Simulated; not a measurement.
# CdSeS4: one candidate of a structure search

Aim: relax a trial structure of CdSeS4 and see where it ends.

Method: DFT PBE, scalar-relativistic, plane waves, PAW.

### 1 Starting point

Symmetry: P-6m2, No. 187, hexagonal system. Conventional cell: a = 5.956 Å, b = 5.956 Å, c = 4.692 Å, α = 90.00°, β = 90.00°, γ = 120.00°. Cd (site symmetry -6m2) has 9 S at 2.89 to 3.44 Å and 3 Se at 3.44 Å in its first shell of neighbours. Se (site symmetry -6m2) has 3 Cd at 3.44 Å and 3 S at 3.44 Å in its first shell of neighbours. S (site symmetry -6m2) is surrounded by 6 S at 2.92 Å. 

Coordinates:

```xyz
6
Lattice="5.9561 0.0000 0.0000 -2.9780 5.1581 0.0000 0.0000 0.0000 4.6920" Properties=species:S:1:pos:R:3 pbc="T T T"
Cd    0.0000    3.4387    0.0000
Se    0.0000    0.0000    0.0000
S     2.9780    1.7194    0.0000
S    -1.4688    2.5908    2.3460
S     1.4688    2.5908    2.3460
S     0.0000    5.1347    2.3460
```

The cell is invented: species swapped into a database cell of EuAlAg4 (P-6m2, No. 187), with Se on the Eu sites, Cd on the Al sites and S on the Ag sites. Lengths come from tabulated atomic sizes and are only a guess.

### 2 A first look at the guess

Contents of input.yaml:

```yaml
crystal:
  lattice:
    - [5.95608859, 0.0, 0.0]
    - [-2.9780443, 5.15812403, 0.0]
    - [0.0, 0.0, 4.69195126]
  atoms:
    - { symbol: Cd, position: [0.33333333, 0.66666667, 0.0] }
    - { symbol: Se, position: [0.0, 0.0, 0.0] }
    - { symbol: S, position: [0.66666667, 0.33333333, 0.0] }
    - { symbol: S, position: [0.00453452, 0.50226726, 0.5] }
    - { symbol: S, position: [0.49773274, 0.50226726, 0.5] }
    - { symbol: S, position: [0.49773274, 0.99546548, 0.5] }
basis:
  ecutwfc: 420
kpoints:
  mp_grid: { grid: [3, 3, 4] }
hamiltonian:
  xc: pbe
scf:
  occupations: { method: gaussian, width: 0.1 }
  lower_state_search: "off"
output:
  forces: true
  stress: true
  eigenvalues: true
```

Started as:

```
$ dft run input.yaml --threads 1 --pin off --max-ram 2560MiB --backend cpu --events-out ev --progress --plain --runs-dir out
```

Log, shortened:

```text
[...]
SCF converged after 9 iterations
Free energy (F): -17325.938132 eV
[...]
E sigma→0 (E₀):  -17325.913838 eV
Entropy (-TS):   -0.048588 eV (-8.098 meV/atom)
Fermi energy:    5.582201 eV
[...]
--- Forces (eV/Å), atoms counted from 1 ---
  atom   1  Cd    -0.00000000     0.00000000     0.00000000
  atom   2  Se    -0.00000000     0.00000000     0.00000000
  atom   3  S      0.00000000    -0.00000000     0.00000000
  atom   4  S     -0.34018807    -0.19640768     0.00000000
  atom   5  S      0.34018807    -0.19640768     0.00000000
  atom   6  S     -0.00000000     0.39281535     0.00000000
[...]
--- Stress (GPa, compression-positive) ---
       -7.464726      -0.000000       0.000000
       -0.000000      -7.464726       0.000000
        0.000000       0.000000      -7.814493
  P = ⅓ Tr σ = -7.5813 GPa (-75.813 kbar)
--- Band table (eV; the first three rows and the last of 9) ---
[...]
```

Wall time 3.8 s (1 thread of Arm Neoverse V2, shared host); peak memory 0.35 GiB.

The probe gives pressure -7.6 GPa, largest force 0.39 eV/Å, gap on this mesh none (metal). A guess like this is first relaxed loosely on the coarse mesh.

[end of part 1 of 4]
